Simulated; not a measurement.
# The copper atom (doublet): density functionals in def2-TZVPP

Aim: run the copper atom (doublet) with a set of functionals in one basis and compare levels, spin and time.

Program: an electronic-structure code, Gaussian basis. Level of theory: def2-TZVPP, all electrons in the functionals, frozen cores in the correlation of double hybrids and RPA. These are calculated values, not measurements.

To be run: SPW92, PBE, BLYP, revPBE, r2SCAN, B97M-V, PBE0, B3LYP, r2SCANh, r2SCAN0, BHLYP, CAM-B3LYP, wB97X-V, wB97M-V, HSE06, B2PLYP, PBE-QIDH, RPA-PBE.

## (1) The atom

A free atom, in its lowest state of this spin that the program finds.

1 atom, charge 0, spin multiplicity 2.

No dispersion term is added; B97M-V, wB97X-V, wB97M-V hold VV10 nonlocal correlation. B3LYP takes the VWN-RPA correlation. HSE06 is the plane-wave form.

## (2) SPW92 (unrestricted)

Input file in.yaml:

```yaml
crystal:
  periodic: [false, false, false]
  atoms:
    - {symbol: Cu, position_ang: [0.000000, 0.000000, 0.000000]}
basis:
  gaussian: {orbitals: def2-TZVPP}
magnetization: {spin_polarized: true, initial_magnetization: 1}
hamiltonian: {xc: {name: SPW92}}
```

On the command line:

```sh
$ dft run in.yaml --threads 1 --pin off --events-out ev --progress --plain --max-ram 2393MiB
```

Log:

```text
Functional definition: SPW92
  name "SPW92"
  cite "Dirac, Proc. Camb. Phil. Soc. 26, 376 (1930) doi:10.1017/S0305004100016108"
  cite "Slater, Phys. Rev. 81, 385 (1951) doi:10.1103/PhysRev.81.385"
  cite "Perdew & Wang, Phys. Rev. B 45, 13244 (1992) doi:10.1103/PhysRevB.45.13244"
  exchange = slater_x
  correlation = pw_c
505 factors; their error is unknown
mean field evaluation 1: about -44561.8902 eV, gradient 3.9e1 eV
mean field evaluation 2: about -44062.9650 eV, gradient 3.7e2 eV
mean field evaluation 4: about -44564.3789 eV, gradient 1.0e1 eV
mean field evaluation 8: about -44564.5391 eV, gradient 6.4e-2 eV
mean field evaluation 16: about -44561.7556 eV, gradient 5.1e0 eV
mean field -44564.53909112 eV, -1637.7166046693 hartree, gradient 6.2e-5 eV, S^2 0.751721; 1 other end points of the search recorded, 0 dependent functions left out
reference -44564.53912007 eV, -1637.7166057332 hartree; 15, 14 occupied and 49, 50 virtual orbitals, 505 factors
Total energy: -44564.53912007 eV, -1637.7166057332 hartree
```

It took 0.66 s on 1 thread of Intel Xeon Platinum 8488C, shared host.

From the report: ⟨S²⟩ of the determinant 0.752 (pure doublet: 0.75).

## (3) PBE (unrestricted)

in.yaml: that of step 2 with these lines changed.

```diff
@@ -7,2 +7,3 @@
 magnetization: {spin_polarized: true, initial_magnetization: 1}
-hamiltonian: {xc: {name: SPW92}}
+hamiltonian: {xc: {name: PBE}}
+output: {orbitals: {seedname: orbitals}}
```

Launched as before.

Log:

```text
Functional definition: PBE
  name "PBE"
  cite "Perdew, Burke & Ernzerhof, Phys. Rev. Lett. 77, 3865 (1996) doi:10.1103/PhysRevLett.77.3865"
  parent pbe
  parameter kappa = 0.804
  parameter beta = 0.06672455060314922
  exchange = pbe_x(kappa = kappa, mu = beta*pi^2/3)
  correlation = pbe_c(beta = beta)
505 factors; their error is unknown
mean field evaluation 1: about -44630.3661 eV, gradient 4.2e1 eV
mean field evaluation 2: about -44109.7766 eV, gradient 3.8e2 eV
mean field evaluation 4: about -44633.1513 eV, gradient 1.1e1 eV
mean field evaluation 8: about -44633.3387 eV, gradient 7.0e-2 eV
mean field evaluation 16: about -44626.7870 eV, gradient 4.9e1 eV
mean field evaluation 32: about -44633.2590 eV, gradient 3.7e0 eV
mean field -44633.33874405 eV, -1640.2449452802 hartree, gradient 6.2e-6 eV, S^2 0.752555; 3 other end points of the search recorded, 0 dependent functions left out
reference -44633.33878128 eV, -1640.2449466485 hartree; 15, 14 occupied and 49, 50 virtual orbitals, 505 factors
Total energy: -44633.33878128 eV, -1640.2449466485 hartree
```

It took 1.3 s on 1 thread of Intel Xeon Platinum 8488C, shared host.

From the report: ⟨S²⟩ of the determinant 0.753 (pure doublet: 0.75).

## (4) BLYP (unrestricted)

in.yaml: that of step 3 with these lines changed.

```diff
@@ -7,3 +7,2 @@
 magnetization: {spin_polarized: true, initial_magnetization: 1}
-hamiltonian: {xc: {name: PBE}}
-output: {orbitals: {seedname: orbitals}}
+hamiltonian: {xc: {name: BLYP}}
```

Launched as before.

Log:

```text
Functional definition: BLYP
  name "BLYP"
  cite "Becke, Phys. Rev. A 38, 3098 (1988) doi:10.1103/PhysRevA.38.3098"
  cite "Lee, Yang & Parr, Phys. Rev. B 37, 785 (1988) doi:10.1103/PhysRevB.37.785"
  parameter beta = 0.0042
  parameter a = 0.04918
  parameter b = 0.132
  parameter c = 0.2533
  parameter d = 0.349
  exchange = b88_x(beta = beta)
  correlation = lyp_c(a = a, b = b, c = c, d = d)
505 factors; their error is unknown
mean field evaluation 1: about -44639.9735 eV, gradient 4.0e1 eV
mean field evaluation 2: about -44123.3588 eV, gradient 3.8e2 eV
mean field evaluation 4: about -44642.5932 eV, gradient 1.1e1 eV
mean field evaluation 8: about -44642.7736 eV, gradient 6.2e-2 eV
mean field evaluation 16: about -44640.3893 eV, gradient 5.2e0 eV
mean field evaluation 32: about -44642.6999 eV, gradient 3.3e0 eV
mean field -44642.77361555 eV, -1640.5916704127 hartree, gradient 5.8e-5 eV, S^2 0.751231; 5 other end points of the search recorded, 0 dependent functions left out
reference -44642.77382962 eV, -1640.5916782796 hartree; 15, 14 occupied and 49, 50 virtual orbitals, 505 factors
Total energy: -44642.77382962 eV, -1640.5916782796 hartree
```

It took 1.8 s on 1 thread of Intel Xeon Platinum 8488C, shared host.

From the report: ⟨S²⟩ of the determinant 0.751 (pure doublet: 0.75).

## (5) revPBE (unrestricted)

in.yaml: that of step 4 with these lines changed.

```diff
@@ -7,2 +7,2 @@
 magnetization: {spin_polarized: true, initial_magnetization: 1}
-hamiltonian: {xc: {name: BLYP}}
+hamiltonian: {xc: {name: revPBE}}
```

Launched as before.

Log:

```text
Functional definition: revPBE
  name "revPBE"
  cite "Zhang & Yang, Phys. Rev. Lett. 80, 890 (1998) doi:10.1103/PhysRevLett.80.890"
  cite "Perdew, Burke & Ernzerhof, Phys. Rev. Lett. 77, 3865 (1996) doi:10.1103/PhysRevLett.77.3865"
  parameter kappa = 1.245
  parameter beta = 0.06672455060314922
  exchange = pbe_x(kappa = kappa, mu = beta*pi^2/3)
  correlation = pbe_c(beta = beta)
505 factors; their error is unknown
mean field evaluation 1: about -44634.3182 eV, gradient 4.3e1 eV
mean field evaluation 2: about -44102.5884 eV, gradient 3.8e2 eV
mean field evaluation 4: about -44637.1846 eV, gradient 1.1e1 eV
mean field evaluation 8: about -44637.3855 eV, gradient 7.2e-2 eV
mean field evaluation 16: about -44630.7622 eV, gradient 4.9e1 eV
mean field evaluation 32: about -44635.5315 eV, gradient 8.7e0 eV
mean field -44637.38551867 eV, -1640.3936615045 hartree, gradient 1.0e-5 eV, S^2 0.752986; 3 other end points of the search recorded, 0 dependent functions left out
reference -44637.38556476 eV, -1640.3936631983 hartree; 15, 14 occupied and 49, 50 virtual orbitals, 505 factors
Total energy: -44637.38556476 eV, -1640.3936631983 hartree
```

Run time: 1.3 s. Hardware: 1 thread of Intel Xeon Platinum 8488C, shared host.

From the report: ⟨S²⟩ of the determinant 0.753 (pure doublet: 0.75).

## (6) r2SCAN (unrestricted)

in.yaml: that of step 5 with these lines changed.

```diff
@@ -7,2 +7,2 @@
 magnetization: {spin_polarized: true, initial_magnetization: 1}
-hamiltonian: {xc: {name: revPBE}}
+hamiltonian: {xc: {name: r2SCAN}}
```

Same command.

Log, cut to the lines that bear on the results:

```text
Functional definition: r2SCAN
  name "r2SCAN"
  cite "Furness, Kaplan, Ning, Perdew & Sun, J. Phys. Chem. Lett. 11, 8208 (2020) doi:10.1021/acs.jpclett.0c02405"
  cite "Furness, Kaplan, Ning, Perdew & Sun, J. Phys. Chem. Lett. 11, 9248 (2020) doi:10.1021/acs.jpclett.0c03077"
  parent r2scan
[...]
505 factors; their error is unknown
[...]
mean field -44639.41860450 eV, -1640.4683760307 hartree, gradient 8.1e-6 eV, S^2 0.754148; 3 other end points of the search recorded, 0 dependent functions left out
reference -44639.41862235 eV, -1640.4683766866 hartree; 15, 14 occupied and 49, 50 virtual orbitals, 505 factors
Total energy: -44639.41862235 eV, -1640.4683766866 hartree
```

It took 2.7 s on 1 thread of Intel Xeon Platinum 8488C, shared host.

From the report: ⟨S²⟩ of the determinant 0.754 (pure doublet: 0.75).

## (7) B97M-V (unrestricted)

in.yaml: that of step 6 with these lines changed.

```diff
@@ -7,2 +7,2 @@
 magnetization: {spin_polarized: true, initial_magnetization: 1}
-hamiltonian: {xc: {name: r2SCAN}}
+hamiltonian: {xc: {name: B97M-V}}
```

Same command.

Log, cut to the lines that bear on the results:

```text
Functional definition: B97M-V
  name "B97M-V"
  cite "Mardirossian & Head-Gordon, J. Chem. Phys. 142, 074111 (2015) doi:10.1063/1.4907719"
  cite "Becke, J. Chem. Phys. 107, 8554 (1997) doi:10.1063/1.475007"
  cite "Vydrov & Van Voorhis, J. Chem. Phys. 133, 244103 (2010) doi:10.1063/1.3521275"
  # Of w^i u^j: cxij and so on, Table III.
[...]
  gx(w, u) = cx00 + cx01*u + cx02*u^2 + (cx10 + cx11*u)*w
  gss(w, u) = css00 + css02*u^2 + css10*w + (css32*w^3 + css42*w^4)*u^2
  gos(w, u) = cos00 + cos01*u + cos03*u^3 + cos10*w + cos32*w^3*u^2
[...]
      + integral(e_c_pw_mod_opposite_spin*gos(b97_w_opposite, b97_u_opposite)) + vv10(b, c)
505 factors; their error is unknown
[...]
mean field -44630.62083286 eV, -1640.1450638863 hartree, gradient 3.7e-5 eV, S^2 0.752503; 3 other end points of the search recorded, 0 dependent functions left out
reference -44630.62088300 eV, -1640.1450657288 hartree; 15, 14 occupied and 49, 50 virtual orbitals, 505 factors
Total energy: -44630.62088300 eV, -1640.1450657288 hartree
```

Wall time 3.3 s (1 thread of Intel Xeon Platinum 8488C, shared host).

From the report: ⟨S²⟩ of the determinant 0.753 (pure doublet: 0.75).

## (8) PBE0 (unrestricted)

in.yaml: that of step 7 with these lines changed.

```diff
@@ -7,2 +7,3 @@
 magnetization: {spin_polarized: true, initial_magnetization: 1}
-hamiltonian: {xc: {name: B97M-V}}
+hamiltonian: {xc: {name: PBE0}}
+output: {orbitals: {seedname: orbitals}}
```

Same command.

Log:

```text
Functional definition: PBE0
  name "PBE0"
  cite "Adamo & Barone, J. Chem. Phys. 110, 6158 (1999) doi:10.1063/1.478522"
  cite "Perdew, Burke & Ernzerhof, Phys. Rev. Lett. 77, 3865 (1996) doi:10.1103/PhysRevLett.77.3865"
  parent pbe
  parameter a = 0.25
  parameter kappa = 0.804
  parameter beta = 0.06672455060314922
  exchange = (1 - a)*pbe_x(kappa = kappa, mu = beta*pi^2/3) + a*exact_x
  correlation = pbe_c(beta = beta)
603 factors; their error is unknown
mean field evaluation 1: about -44629.7037 eV, gradient 4.6e1 eV
mean field evaluation 2: about -44545.3972 eV, gradient 2.3e2 eV
mean field evaluation 4: about -44633.2716 eV, gradient 3.0e0 eV
mean field evaluation 8: about -44633.3261 eV, gradient 1.3e-2 eV
mean field -44633.32605362 eV, -1640.2444789156 hartree, gradient 2.7e-5 eV, S^2 0.752152; 0 other end points of the search recorded, 0 dependent functions left out
reference -44633.32608023 eV, -1640.2444798935 hartree; 15, 14 occupied and 49, 50 virtual orbitals, 603 factors
Total energy: -44633.32608023 eV, -1640.2444798935 hartree
```

Run time: 0.81 s. Hardware: 1 thread of Intel Xeon Platinum 8488C, shared host.

From the report: ⟨S²⟩ of the determinant 0.752 (pure doublet: 0.75).

## (9) B3LYP (unrestricted)

in.yaml: that of step 8 with these lines changed.

```diff
@@ -7,3 +7,2 @@
 magnetization: {spin_polarized: true, initial_magnetization: 1}
-hamiltonian: {xc: {name: PBE0}}
-output: {orbitals: {seedname: orbitals}}
+hamiltonian: {xc: {name: B3LYP}}
```

Same command.

Log, cut to the lines that bear on the results:

```text
Functional definition: B3LYP
  name "B3LYP"
  cite "Stephens, Devlin, Chabalowski & Frisch, J. Phys. Chem. 98, 11623 (1994) doi:10.1021/j100096a001"
  cite "Becke, Phys. Rev. A 38, 3098 (1988) doi:10.1103/PhysRevA.38.3098"
  cite "Lee, Yang & Parr, Phys. Rev. B 37, 785 (1988) doi:10.1103/PhysRevB.37.785"
  cite "Vosko, Wilk & Nusair, Can. J. Phys. 58, 1200 (1980) doi:10.1139/p80-159"
[...]
573 factors; their error is unknown
[...]
mean field -44641.43794995 eV, -1640.5425856073 hartree, gradient 2.6e-5 eV, S^2 0.750989; 2 other end points of the search recorded, 0 dependent functions left out
reference -44641.43810816 eV, -1640.5425914212 hartree; 15, 14 occupied and 49, 50 virtual orbitals, 573 factors
Total energy: -44641.43810816 eV, -1640.5425914212 hartree
```

Run time: 1 s. Hardware: 1 thread of Intel Xeon Platinum 8488C, shared host.

From the report: ⟨S²⟩ of the determinant 0.751 (pure doublet: 0.75).

## (10) r2SCANh (unrestricted)

in.yaml: that of step 9 with these lines changed.

```diff
@@ -7,2 +7,2 @@
 magnetization: {spin_polarized: true, initial_magnetization: 1}
-hamiltonian: {xc: {name: B3LYP}}
+hamiltonian: {xc: {name: r2SCANh}}
```

Same command.

Log, cut to the lines that bear on the results:

```text
Functional definition: r2SCANh
  name "r2SCANh"
  cite "Bursch, Neugebauer, Ehlert & Grimme, J. Chem. Phys. 156, 134105 (2022) doi:10.1063/5.0086040"
  cite "Furness, Kaplan, Ning, Perdew & Sun, J. Phys. Chem. Lett. 11, 8208 (2020) doi:10.1021/acs.jpclett.0c02405"
  cite "Furness, Kaplan, Ning, Perdew & Sun, J. Phys. Chem. Lett. 11, 9248 (2020) doi:10.1021/acs.jpclett.0c03077"
  parent r2scan
[...]
517 factors; their error is unknown
[...]
mean field -44638.88613728 eV, -1640.4488082215 hartree, gradient 5.4e-5 eV, S^2 0.753626; 0 other end points of the search recorded, 0 dependent functions left out
reference -44638.88615345 eV, -1640.4488088154 hartree; 15, 14 occupied and 49, 50 virtual orbitals, 517 factors
Total energy: -44638.88615345 eV, -1640.4488088154 hartree
```

It took 1.4 s on 1 thread of Intel Xeon Platinum 8488C, shared host.

From the report: ⟨S²⟩ of the determinant 0.754 (pure doublet: 0.75).

[end of part 1 of 2]
